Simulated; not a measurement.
# Sr2LiBiS: a trial structure relaxed

The task: take a trial cell of Sr2LiBiS to zero force and stress.

Method: DFT PBE, scalar-relativistic, plane waves, PAW.

### 1 Starting point

It takes space group P4/mmm (No. 123, tetragonal). Conventional cell: a = 4.864 Å, b = 4.864 Å, c = 4.893 Å, α = 90.00°, β = 90.00°, γ = 90.00°. Li (site symmetry 4/mmm) is surrounded by 4 S at 3.44 Å and 8 Sr at 3.45 Å. Sr (site symmetry mmm) has 2 Bi at 2.43 Å as nearest neighbours. Around Bi (site symmetry 4/mmm) lie 4 Sr at 2.43 Å and 2 S at 2.45 Å. S (site symmetry 4/mmm) has 2 Bi at 2.45 Å and 4 Li at 3.44 Å as nearest neighbours.

As a file:

```cif
data_structure
_symmetry_space_group_name_H-M 'P 1'
_symmetry_Int_Tables_number 1
_cell_length_a 4.8640
_cell_length_b 4.8640
_cell_length_c 4.8935
_cell_angle_alpha 90.000
_cell_angle_beta 90.000
_cell_angle_gamma 90.000
_cell_volume 115.77
loop_
_atom_site_label
_atom_site_type_symbol
_atom_site_fract_x
_atom_site_fract_y
_atom_site_fract_z
_atom_site_occupancy
Li1 Li 0.00000 0.00000 0.00000 1
Sr1 Sr 0.50000 0.00000 0.50000 1
Sr2 Sr 0.00000 0.50000 0.50000 1
Bi1 Bi 0.50000 0.50000 0.50000 1
S1 S 0.50000 0.50000 0.00000 1
```

The cell is invented: species swapped into a database cell of SrNbNO2 (P4/mmm, No. 123), with Li on the Sr sites, Bi on the Nb sites, S on the N sites and Sr on the O sites. Its size is a rough estimate.

### 2 The guess as it stands, on a coarse mesh

Input file input.yaml:

```yaml
crystal:
  lattice:
    - [4.86403089, 0.0, 0.0]
    - [0.0, 4.86403089, 0.0]
    - [0.0, 0.0, 4.89347409]
  atoms:
    - { symbol: Li, position: [0.0, 0.0, 0.0] }
    - { symbol: Sr, position: [0.5, 0.0, 0.5] }
    - { symbol: Sr, position: [0.0, 0.5, 0.5] }
    - { symbol: Bi, position: [0.5, 0.5, 0.5] }
    - { symbol: S, position: [0.5, 0.5, 0.0] }
basis:
  ecutwfc: 420
kpoints:
  mp_grid: { grid: [4, 4, 4] }
hamiltonian:
  xc: pbe
scf:
  occupations: { method: gaussian, width: 0.1 }
  lower_state_search: "off"
output:
  forces: true
  stress: true
  eigenvalues: true
```

Launch:

```bash
> dft run input.yaml --threads 1 --pin off --max-ram 2048MiB --backend cpu --events-out ev --progress --plain --runs-dir out
```

Output, cut to the lines that bear on the results:

```text
Warning: RAYON_NUM_THREADS=1 ignored (pool sized by the plan → 1); use --threads N
[...]
Pseudopotentials: kind: paw
Pseudopotential: Li, paw, valence charge 3, recommended cutoff 420 eV (normal), Li.paw
Pseudopotential: Sr, paw, valence charge 10, recommended cutoff 420 eV (normal), Sr.paw
Pseudopotential: Bi, paw, valence charge 15, recommended cutoff 420 eV (normal), Bi.paw
Pseudopotential: S, paw, valence charge 6, recommended cutoff 420 eV (normal), S.paw
Functional definition: PBE
[...]
Crystal: 5 atoms, lattice volume = 115.774 Å³
Basis set: ecut = 420 eV, 2301 PW (Γ), exchange–correlation on 72×72×72 points (8 copies of the dense FFT grid, shifted against one another)
Bands: 27, of which v1, the nominal top of the filled ones, is band 22 counted from 1 (21 counted from 0)
Symmetry: 16 space group operations
Space group: P4/mmm (ITA 123), of the structure as read, at distance tolerance 4.9e-5 Å
k-points: 18 of 64
[...]
SCF iter   1: F=—  HF=-20580.665080 eV  |F-HF|=—  |Δ(HF+E_count)|=         —  Δρ=4.73e-3  dr2=2.40e-2  ethr=1.77e-3  ⟨swp⟩=8.8  Hψ=2966  notcnv=0
[...]
SCF iter   7: F=-20580.659289 eV  HF=-20580.659289 eV  |F-HF|=4.94e-9  |Δ(HF+E_count)|=   7.48e-8  Δρ=4.89e-6  dr2=3.93e-8  ethr=2.27e-10  ⟨swp⟩=10.5  Hψ=2754  notcnv=0
[...]
SCF converged after 7 iterations
Free energy (F): -20580.659289 eV
[...]
E sigma→0 (E₀):  -20580.651403 eV
Entropy (-TS):   -0.015774 eV (-3.155 meV/atom)
Fermi energy:    10.482154 eV
[...]
--- Forces (eV/Å), atoms counted from 1 ---
  atom   1  Li     0.00000000     0.00000000     0.00000000
  atom   2  Sr    -0.00000000     0.00000000     0.00000000
  atom   3  Sr    -0.00000000    -0.00000000     0.00000000
  atom   4  Bi     0.00000000    -0.00000000     0.00000000
  atom   5  S      0.00000000    -0.00000000     0.00000000
[...]
--- Stress (GPa, compression-positive) ---
       65.276089       0.000000       0.000000
        0.000000      65.276089       0.000000
        0.000000       0.000000      28.729524
  P = ⅓ Tr σ = 53.0939 GPa (530.939 kbar)
--- Band table (eV; the first three rows and the last of 18) ---
  k-point 0: bands = ["-36.7842", "-25.2429", "-25.0798", "-13.5729", "-13.4982", "-13.4815", "-13.3471", "-13.3471", "-8.5246", "-8.5246", "-7.3337", "-7.0521", "-6.9353", "-6.9353", "-4.8748", "0.3185", "3.3711", "6.4372", "6.4372", "7.9450", "10.7120", "11.4323", "11.6168", "11.6168", [...]
[...]
```

Run time: 4.2 s. Hardware: 1 thread of Arm Neoverse V1, shared host; peak memory 0.38 GiB.

The probe gives pressure 53.1 GPa, largest force 0.00 eV/Å, gap on this mesh none (metal). A cheap, loose relaxation comes first.

### 3 Coarse relaxation

input.yaml, as its differences from that of step 2:

```diff
@@ -24 +24,6 @@
   eigenvalues: true
+relax:
+  adjacent_minimum: "off"
+  f_tol: 0.04
+  max_steps: 70
+  cell: { stress_tol: 0.4 }
```

Launch:

```bash
> dft run input.yaml --threads 1 --pin off --max-ram 2048MiB --backend cpu --events-out ev --progress --plain --runs-dir out
```

Output:

```text
Warning: RAYON_NUM_THREADS=1 ignored (pool sized by the plan → 1); use --threads N
Engine: dft, aarch64-unknown-linux-gnu
[... 6 set-up lines as earlier in the session ...]
  parameter kappa = 0.804
  parameter beta = 0.06672455060314922
  exchange = pbe_x(kappa = kappa, mu = beta*pi^2/3)
  correlation = pbe_c(beta = beta)
Crystal: 5 atoms, lattice volume = 115.774 Å³
Basis set: ecut = 420 eV, 2301 PW (Γ), exchange–correlation on 72×72×72 points (8 copies of the dense FFT grid, shifted against one another)
Bands: 27, of which v1, the nominal top of the filled ones, is band 22 counted from 1 (21 counted from 0)
[... 2 set-up lines as earlier in the session ...]
k-points: 18 of 64
Non-local potential: Li, projectors of the file, l = 0: 3, l = 1: 2, l = 2: 1
Non-local potential: Sr, projectors of the file, l = 0: 3, l = 1: 2, l = 2: 2
Non-local potential: Bi, projectors of the file, l = 0: 2, l = 1: 2, l = 2: 2, l = 3: 2
Non-local potential: S, projectors of the file, l = 0: 2, l = 1: 2, l = 2: 2
PAW form: soft (Blöchl's): semilocal exchange-correlation on the pseudo side does not see the compensation charge
PAW one-centre angular grid: Li, 110 points (default); XC on 64 Gauss nodes
PAW one-centre angular grid: Sr, 110 points (default); XC on 64 Gauss nodes
PAW one-centre angular grid: Bi, 590 points (default); XC on 64 Gauss nodes
PAW one-centre angular grid: S, 110 points (default); XC on 64 Gauss nodes
Initial density: superposition of atomic densities (neutral atoms: chi_scale 0, normalization atom), corrected by the library's trained network
Initial wavefunctions: pseudopotential atomic-orbital guess
Functional: x = pbe(κ = 0.804, μ = 0.2195149727645171), c = pbe(β = 0.06672455060314922)
SCF iter   1: F=—  HF=-20580.665080 eV  |F-HF|=—  |Δ(HF+E_count)|=         —  Δρ=4.73e-3  dr2=2.40e-2  ethr=1.77e-3  ⟨swp⟩=8.8  Hψ=2966  notcnv=0
preconditioner: auto → Kerker (q_TF=auto, 2.322 Å⁻¹)  [metal: Δε(μ)=0.084 eV  Ē_g=5.446 eV  σ=0.100 eV  W_gap=0.45  n_scr=26 (ndim 8)  ℏωp=12.9 eV  f_vac=0.000  D(μ)=3.17/eV (n_scr^D=18)]
SCF iter   2: F=—  HF=-20580.661331 eV  |F-HF|=—  |Δ(HF+E_count)|=   3.75e-3  Δρ=2.77e-3  dr2=9.79e-3  ethr=5.46e-5  ⟨swp⟩=1.9  Hψ=679  notcnv=0
SCF iter   3: F=—  HF=-20580.659297 eV  |F-HF|=—  |Δ(HF+E_count)|=   2.03e-3  Δρ=5.43e-4  dr2=6.10e-4  ethr=2.23e-5  ⟨swp⟩=2.0  Hψ=713  notcnv=0
SCF iter   4: F=—  HF=-20580.659202 eV  |F-HF|=—  |Δ(HF+E_count)|=   9.47e-5  Δρ=2.03e-4  dr2=1.13e-4  ethr=1.39e-6  ⟨swp⟩=2.1  Hψ=587  notcnv=0
SCF iter   5: F=—  HF=-20580.659182 eV  |F-HF|=—  |Δ(HF+E_count)|=   2.03e-5  Δρ=6.34e-5  dr2=1.05e-5  ethr=2.56e-7  ⟨swp⟩=2.2  Hψ=589  notcnv=0
SCF iter   6: F=—  HF=-20580.659289 eV  |F-HF|=—  |Δ(HF+E_count)|=   1.07e-4  Δρ=1.49e-5  dr2=3.65e-7  ethr=2.39e-8  ⟨swp⟩=2.1  Hψ=609  notcnv=0
SCF iter   7: F=-20580.659289 eV  HF=-20580.659289 eV  |F-HF|=4.94e-9  |Δ(HF+E_count)|=   7.39e-8  Δρ=4.88e-6  dr2=3.93e-8  ethr=2.27e-10  ⟨swp⟩=10.5  Hψ=2747  notcnv=0
SCF 1 converged in 7 iterations: F = -20580.659289 eV  dr2 = 3.93e-8
relax step   1: F+E_penalty+E_count = -20580.65928945 eV  Δ(F+E_penalty+E_count) = +0.000e0 eV  max|allowed force component| = 1.583e-28 eV/Å  Δτ_max = 0.0000 Å  P = +53.094 GPa  Ω = 115.774 Å³  (7 SCF iters, dr2 threshold 1.00e-7 eV, accepted)
Crystal: 5 atoms, lattice volume = 130.060 Å³
Basis set: ecut = 420 eV, 2537 PW (Γ), exchange–correlation on 72×72×72 points (8 copies of the dense FFT grid, shifted against one another)
Initial density: handed on by an earlier stage of this run
Initial wavefunctions: those handed on with the density
iter 1 solved again at ethr=8.23e-4 eV; its pass at ethr=3.10e-3 eV (dr2=3.62e-1 eV) is discarded
SCF iter   1: F=—  HF=-20585.044590 eV  |F-HF|=—  |Δ(HF+E_count)|=         —  Δρ=8.69e-3  dr2=3.67e-1  ethr=8.23e-4  ⟨swp⟩=1.0  Hψ=3133  notcnv=0
preconditioner: auto → Resta (q_TF=auto, 2.277 Å⁻¹)  ε∞=6.1  [insulator: Δε(μ)=0.127 eV  Ē_g=5.393 eV  σ=0.100 eV  W_gap=0.60  n_scr=26 (ndim 8)  ℏωp=12.2 eV  f_vac=0.000  D(μ)=2.96/eV (n_scr^D=18)  ε∞_Penn≈6.1]
SCF iter   2: F=—  HF=-20584.961586 eV  |F-HF|=—  |Δ(HF+E_count)|=   8.30e-2  Δρ=3.68e-3  dr2=5.86e-2  ethr=8.23e-4  ⟨swp⟩=2.7  Hψ=695  notcnv=0
SCF iter   3: F=—  HF=-20584.944992 eV  |F-HF|=—  |Δ(HF+E_count)|=   1.66e-2  Δρ=1.28e-3  dr2=5.24e-3  ethr=1.33e-4  ⟨swp⟩=1.8  Hψ=658  notcnv=0
SCF iter   4: F=—  HF=-20584.944025 eV  |F-HF|=—  |Δ(HF+E_count)|=   9.67e-4  Δρ=3.52e-4  dr2=2.29e-4  ethr=1.19e-5  ⟨swp⟩=2.1  Hψ=584  notcnv=0
SCF iter   5: F=—  HF=-20584.944188 eV  |F-HF|=—  |Δ(HF+E_count)|=   1.63e-4  Δρ=7.93e-5  dr2=1.63e-5  ethr=5.20e-7  ⟨swp⟩=2.0  Hψ=758  notcnv=0
SCF iter   6: F=—  HF=-20584.944190 eV  |F-HF|=—  |Δ(HF+E_count)|=   2.65e-6  Δρ=2.42e-5  dr2=1.11e-6  ethr=3.69e-8  ⟨swp⟩=2.0  Hψ=871  notcnv=0
SCF iter   7: F=-20584.944191 eV  HF=-20584.944191 eV  |F-HF|=5.52e-8  |Δ(HF+E_count)|=   5.94e-7  Δρ=7.75e-6  dr2=1.95e-7  ethr=1.14e-9  ⟨swp⟩=9.2  Hψ=2461  notcnv=0
SCF 2 converged in 7 iterations: F = -20584.944191 eV  dr2 = 1.95e-7
relax step   2: F+E_penalty+E_count = -20584.94419099 eV  Δ(F+E_penalty+E_count) = -4.285e0 eV  max|allowed force component| = 7.846e-29 eV/Å  Δτ_max = 0.0000 Å  P = +35.463 GPa  Ω = 130.060 Å³  energy of the carried Pulay correction = -2.167e-3 eV  (7 SCF iters, dr2 threshold 5.00e-7 eV, accepted)
Crystal: 5 atoms, lattice volume = 146.301 Å³
Basis set: ecut = 420 eV, 2881 PW (Γ), exchange–correlation on 72×72×72 points (8 copies of the dense FFT grid, shifted against one another)
iter 1 solved again at ethr=8.12e-4 eV; its pass at ethr=3.10e-3 eV (dr2=3.57e-1 eV) is discarded
SCF iter   1: F=—  HF=-20588.100557 eV  |F-HF|=—  |Δ(HF+E_count)|=         —  Δρ=7.72e-3  dr2=3.59e-1  ethr=8.12e-4  ⟨swp⟩=1.0  Hψ=3083  notcnv=0
preconditioner: auto → Kerker (q_TF=auto, 2.233 Å⁻¹)  [metal: Δε(μ)=0.036 eV  Ē_g=5.124 eV  σ=0.100 eV  W_gap=0.20  n_scr=26 (ndim 8)  ℏωp=11.4 eV  f_vac=0.001  D(μ)=2.90/eV (n_scr^D=18)]
SCF iter   2: F=—  HF=-20588.038096 eV  |F-HF|=—  |Δ(HF+E_count)|=   6.25e-2  Δρ=4.10e-3  dr2=1.14e-1  ethr=8.12e-4  ⟨swp⟩=1.9  Hψ=512  notcnv=0
SCF iter   3: F=—  HF=-20588.007820 eV  |F-HF|=—  |Δ(HF+E_count)|=   3.03e-2  Δρ=1.30e-3  dr2=1.09e-2  ethr=2.59e-4  ⟨swp⟩=2.3  Hψ=624  notcnv=0  defer=2
SCF iter   4: F=—  HF=-20588.005338 eV  |F-HF|=—  |Δ(HF+E_count)|=   2.48e-3  Δρ=4.60e-4  dr2=5.62e-4  ethr=2.48e-5  ⟨swp⟩=2.1  Hψ=1022  notcnv=0  defer=3
SCF iter   5: F=—  HF=-20588.005387 eV  |F-HF|=—  |Δ(HF+E_count)|=   4.91e-5  Δρ=1.51e-4  dr2=7.00e-5  ethr=1.28e-6  ⟨swp⟩=2.0  Hψ=859  notcnv=0  defer=3
SCF iter   6: F=—  HF=-20588.005466 eV  |F-HF|=—  |Δ(HF+E_count)|=   7.89e-5  Δρ=5.41e-5  dr2=7.55e-6  ethr=1.59e-7  ⟨swp⟩=2.0  Hψ=619  notcnv=0  defer=3
SCF iter   7: F=—  HF=-20588.005471 eV  |F-HF|=—  |Δ(HF+E_count)|=   4.83e-6  Δρ=1.70e-5  dr2=6.84e-7  ethr=1.72e-8  ⟨swp⟩=2.1  Hψ=591  notcnv=0  defer=3
SCF iter   8: F=-20588.005471 eV  HF=-20588.005471 eV  |F-HF|=5.32e-9  |Δ(HF+E_count)|=   3.27e-7  Δρ=6.23e-6  dr2=7.99e-8  ethr=1.14e-9  ⟨swp⟩=9.1  Hψ=2455  notcnv=0
SCF 3 converged in 8 iterations: F = -20588.005471 eV  dr2 = 7.99e-8
relax step   3: F+E_penalty+E_count = -20588.00547134 eV  Δ(F+E_penalty+E_count) = -3.061e0 eV  max|allowed force component| = 7.914e-29 eV/Å  Δτ_max = 0.0000 Å  P = +22.291 GPa  Ω = 146.301 Å³  energy of the carried Pulay correction = -4.335e-3 eV  (8 SCF iters, dr2 threshold 5.00e-7 eV, accepted)
[... from here on, the SCF cycles and remarks between the steps are left out ...]
relax step   4: F+E_penalty+E_count = -20590.00335751 eV  Δ(F+E_penalty+E_count) = -1.998e0 eV  max|allowed force component| = 8.070e-29 eV/Å  Δτ_max = 0.0000 Å  P = +13.165 GPa  Ω = 163.368 Å³  energy of the carried Pulay correction = -6.359e-3 eV  (8 SCF iters, dr2 threshold 5.00e-7 eV, accepted)
relax step   5: F+E_penalty+E_count = -20591.20140468 eV  Δ(F+E_penalty+E_count) = -1.198e0 eV  max|allowed force component| = 3.761e-29 eV/Å  Δτ_max = 0.0000 Å  P = +6.573 GPa  Ω = 181.892 Å³  energy of the carried Pulay correction = -8.304e-3 eV  (8 SCF iters, dr2 threshold 5.00e-7 eV, accepted)
relax step   6: F+E_penalty+E_count = -20591.71443706 eV  Δ(F+E_penalty+E_count) = -5.130e-1 eV  max|allowed force component| = 2.083e-29 eV/Å  Δτ_max = 0.0000 Å  P = +1.502 GPa  Ω = 200.855 Å³  energy of the carried Pulay correction = -1.009e-2 eV  (8 SCF iters, dr2 threshold 5.00e-7 eV, accepted)
relax step   7: F+E_penalty+E_count = -20591.74965339 eV  Δ(F+E_penalty+E_count) = -3.522e-2 eV  max|allowed force component| = 5.723e-29 eV/Å  Δτ_max = 0.0000 Å  P = +0.023 GPa  Ω = 207.182 Å³  energy of the carried Pulay correction = -1.065e-2 eV  (7 SCF iters, dr2 threshold 5.00e-7 eV, accepted)
relax step   8: F+E_penalty+E_count = -20592.10018003 eV  Δ(F+E_penalty+E_count) = -3.505e-1 eV  max|allowed force component| = 7.879e-29 eV/Å  Δτ_max = 0.0000 Å  P = +2.293 GPa  Ω = 207.182 Å³  stress off target by 3.00e0 GPa  SCF on the basis re-selected at this cell (its energy is not comparable with the rows above)  (8 SCF iters)
relax step   9: F+E_penalty+E_count = -20592.22417259 eV  Δ(F+E_penalty+E_count) = -1.240e-1 eV  max|allowed force component| = 2.034e-29 eV/Å  Δτ_max = 0.0000 Å  P = +0.961 GPa  Ω = 217.408 Å³  energy of the carried Pulay correction = -4.598e-4 eV  (7 SCF iters, dr2 threshold 5.00e-7 eV, accepted)
relax step  10: F+E_penalty+E_count = -20592.25755047 eV  Δ(F+E_penalty+E_count) = -3.338e-2 eV  max|allowed force component| = 8.074e-29 eV/Å  Δτ_max = 0.0000 Å  P = -0.033 GPa  Ω = 227.269 Å³  energy of the carried Pulay correction = -1.043e-3 eV  (8 SCF iters, dr2 threshold 5.00e-7 eV, accepted)
iter 1 solved again at ethr=1.17e-6 eV; its pass at ethr=3.10e-3 eV (dr2=5.13e-4 eV) is discarded
SCF iter   1: F=—  HF=-20592.254729 eV  |F-HF|=—  |Δ(HF+E_count)|=         —  Δρ=2.76e-4  dr2=7.29e-6  ethr=1.17e-6  ⟨swp⟩=3.6  Hψ=4236  notcnv=0
preconditioner: auto → Resta (q_TF=auto, 2.075 Å⁻¹)  ε∞=8.5  [insulator: Δε(μ)=0.112 eV  Ē_g=3.115 eV  σ=0.100 eV  W_gap=0.51  n_scr=30 (ndim 8)  ℏωp=8.5 eV  f_vac=0.002  D(μ)=2.13/eV (n_scr^D=6)  ε∞_Penn≈8.5]
SCF iter   2: F=—  HF=-20592.257440 eV  |F-HF|=—  |Δ(HF+E_count)|=   2.71e-3  Δρ=1.39e-4  dr2=1.63e-6  ethr=1.66e-8  ⟨swp⟩=2.1  Hψ=889  notcnv=0
SCF iter   3: F=—  HF=-20592.258129 eV  |F-HF|=—  |Δ(HF+E_count)|=   6.88e-4  Δρ=5.23e-5  dr2=3.10e-7  ethr=3.71e-9  ⟨swp⟩=2.0  Hψ=885  notcnv=0
SCF iter   4: F=—  HF=-20592.258251 eV  |F-HF|=—  |Δ(HF+E_count)|=   1.23e-4  Δρ=5.96e-6  dr2=7.73e-8  ethr=7.05e-10  ⟨swp⟩=2.0  Hψ=880  notcnv=0
SCF iter   5: F=—  HF=-20592.258252 eV  |F-HF|=—  |Δ(HF+E_count)|=   1.25e-6  Δρ=1.28e-6  dr2=1.55e-8  ethr=1.76e-10  ⟨swp⟩=2.0  Hψ=524  notcnv=0
SCF iter   6: F=-20592.258252 eV  HF=-20592.258252 eV  |F-HF|=2.40e-10  |Δ(HF+E_count)|=   1.78e-9  Δρ=3.65e-7  dr2=7.62e-10  ethr=7.27e-12  ⟨swp⟩=5.6  Hψ=2294  notcnv=0
SCF 11 converged in 6 iterations: F = -20592.258252 eV  dr2 = 7.62e-10
relax step  11: F+E_penalty+E_count = -20592.25825238 eV  Δ(F+E_penalty+E_count) = -7.019e-4 eV  max|allowed force component| = 8.461e-29 eV/Å  Δτ_max = 0.0000 Å  P = -0.038 GPa  Ω = 227.269 Å³  stress off target by 1.07e-1 GPa  SCF on the basis re-selected at this cell (its energy is not comparable with the rows above)  (6 SCF iters)
basis re-selected at this cell: Δ(F+E_penalty+E_count) = -7.019e-4 eV, ΔP = -0.005 GPa vs the last step (what re-selecting the basis moved, of the pressure what is left beyond the Pulay correction that the steps carried, after the strain that the cell walked since its last selection, with what the two solves' SCF thresholds leave and, on support functions, any second-order correction that the steps lacked; it is no measure of the basis error at this ecutwfc). This SCF's stress stands 1.07e-1 GPa from its target on what of the cell is left free (relax.cell.stress_tol is 4.00e-1 GPa) and its largest allowed force component is 8.46e-29 eV/Å (relax.f_tol is 4.00e-2 eV/Å): within both
SCF converged after 6 iterations
Free energy (F): -20592.258252 eV
Harris-Foulkes:  -20592.258252 eV  (|F-HF|=2.40e-10)
Internal energy: -20592.247626 eV  (E = F + TS)
E sigma→0 (E₀):  -20592.252939 eV
Entropy (-TS):   -0.010626 eV (-2.125 meV/atom)
Fermi energy:    3.936058 eV
--- Per-component energies (eV) ---
  E_band       = -578.398410
  E_kinetic    = 914.385447
  E_local      = -4508.114840  (includes V_loc(G=0)·N_el)
  E_nonlocal   = 957.930195
  E_hartree    = 1502.640892
  E_xc         = -600.721281
  E_vxc        = -563.002303  (∫ρ·V_xc dr)
  E_paw        = -16673.916031  (= ΣΔE_a)
  E_vpaw       = -384.877971  (= ΣTr[D̂ρ^β])
  E_aug_tail   = -0.000419  (compensation charges beyond the density's cutoff)
  E_ewald      = -2184.451589
  E_smearing   = -0.010626  (= −TS)
  E_closure    = -0.000000  (closes the sum)
  Σ components = -20592.258252   (vs F -20592.258252, Δ=0.00e0)
--- Forces (eV/Å), atoms counted from 1 ---
  atom   1  Li     0.00000000     0.00000000     0.00000000
  atom   2  Sr     0.00000000     0.00000000     0.00000000
  atom   3  Sr     0.00000000     0.00000000     0.00000000
  atom   4  Bi    -0.00000000     0.00000000     0.00000000
  atom   5  S     -0.00000000     0.00000000     0.00000000
  max |Σ_I F_I| component: 1.10e-28 eV/Å
--- Stress (GPa, compression-positive) ---
       -0.107105       0.000000       0.000000
        0.000000      -0.107105       0.000000
        0.000000       0.000000       0.099552
  P = ⅓ Tr σ = -0.0382 GPa (-0.382 kbar)
--- Band table (eV; the first three rows and the last of 18) ---
  k-point 0: bands = ["-44.0281", "-32.6477", "-32.6434", "-18.3367", "-18.2539", "-18.2539", "-18.1682", "-18.1165", "-14.7122", "-14.7015", "-14.6555", "-14.6555", "-14.5579", "-14.5579", "-8.4123", "-5.2720", "-0.3505", "1.4405", "1.4405", "2.0998", "4.2259", "4.2259", "5.0670", "5.1465", "5.3432", "6.0518", "6.0518"]
  k-point 1: bands = ["-44.0281", "-32.6476", "-32.6434", "-18.3330", "-18.2541", "-18.2541", "-18.1682", "-18.1165", "-14.7147", "-14.7036", "-14.6553", "-14.6553", "-14.5577", "-14.5577", "-8.1838", "-5.9972", "0.9708", "1.6583", "1.6583", "2.3911", "3.5836", "3.5836", "4.5349", "5.1378", "5.6199", "5.6921", "5.6921"]
  k-point 2: bands = ["-44.0281", "-32.6476", "-32.6433", "-18.3293", "-18.2543", "-18.2543", "-18.1682", "-18.1165", "-14.7172", "-14.7056", "-14.6551", "-14.6551", "-14.5575", "-14.5575", "-7.7793", "-6.7787", "2.0413", "2.0413", "2.8956", "2.8956", "2.9369", "3.1095", "3.5109", "5.1250", "5.2149", "5.5611", "5.5611"]
  k-point 17: bands = ["-44.0281", "-32.6451", "-32.6451", "-18.3390", "-18.2550", "-18.2550", "-18.1990", "-18.1181", "-14.7092", "-14.7092", "-14.6730", "-14.6287", "-14.6165", "-14.4675", "-7.7820", "-6.4336", "1.4768", "1.4768", "1.9747", "1.9747", "3.2268", "3.6892", "4.0656", "4.1057", "5.6628", "5.6628", "5.9607"]
--- Relaxed structure (9 steps of the walk, 9 accepted, 2 SCFs on fresh bases) ---
  F+E_penalty+E_count = -20592.25825238 eV   max|allowed force component| = 8.461e-29 eV/Å   (the final SCF, on the basis selected at the relaxed cell)
  cell:  # Å, volume = 227.2689 Å³
    - [6.398307145168103, -4.612942817419725e-33, 0.0]
    - [-6.1505904232262996e-33, 6.398307145168103, 0.0]
    - [0.0, 0.0, 5.551494245581014]
  atoms:
    - { symbol: Li, position: [3.0784029500220326e-36, -2.1315366634632073e-37, 0.0] }
    - { symbol: Sr, position: [0.49999999999999994, 4.001585495875706e-36, 0.49999999999999994] }
    - { symbol: Sr, position: [2.653062300623406e-36, 0.49999999999999994, 0.49999999999999994] }
    - { symbol: Bi, position: [0.49999999999999994, 0.49999999999999994, 0.49999999999999994] }
    - { symbol: S, position: [0.49999999999999994, 0.49999999999999994, 0.0] }
```

It took 68 s on 1 thread of Arm Neoverse V1, shared host; peak memory 0.48 GiB.

Relaxation path:

```
step  energy from step 1 (eV/cell)  largest force component (eV/Å)  pressure (GPa)  volume (Å³)
   1                        0.0000                          0.0000           53.09       115.77
   2                       -4.2849                          0.0000           35.46       130.06
   3                       -7.3462                          0.0000           22.29       146.30
   4                       -9.3441                          0.0000           13.17       163.37
   5                      -10.5421                          0.0000            6.57       181.89
   6                      -11.0551                          0.0000            1.50       200.86
   7                      -11.0904                          0.0000            0.02       207.18
   8                      -11.4409                          0.0000            2.29       207.18
   9                      -11.5649                          0.0000            0.96       217.41
  10                      -11.5983                          0.0000           -0.03       227.27
  11                      -11.5990                          0.0000           -0.04       227.27
```

Step 1 is the start. Steps 8, 11 each repeat the geometry before them on a plane-wave basis chosen anew, so the energy can jump there without any move.

|  | before | after | change |
| --- | --- | --- | --- |
| a (Å) | 4.864 | 6.398 | +31.5 % |
| b (Å) | 4.864 | 6.398 | +31.5 % |
| c (Å) | 4.893 | 5.551 | +13.4 % |
| volume (Å³/atom) | 23.15 | 45.45 | +96.3 % |
| shortest distance (Å) | 2.432 | 2.776 | +14.1 % |
| space group (0.01 Å) | P4/mmm | P4/mmm | same |

Forces and stress were held to the start's 16 operations: a distortion of lower symmetry was not tested.

[end of part 1 of 2]
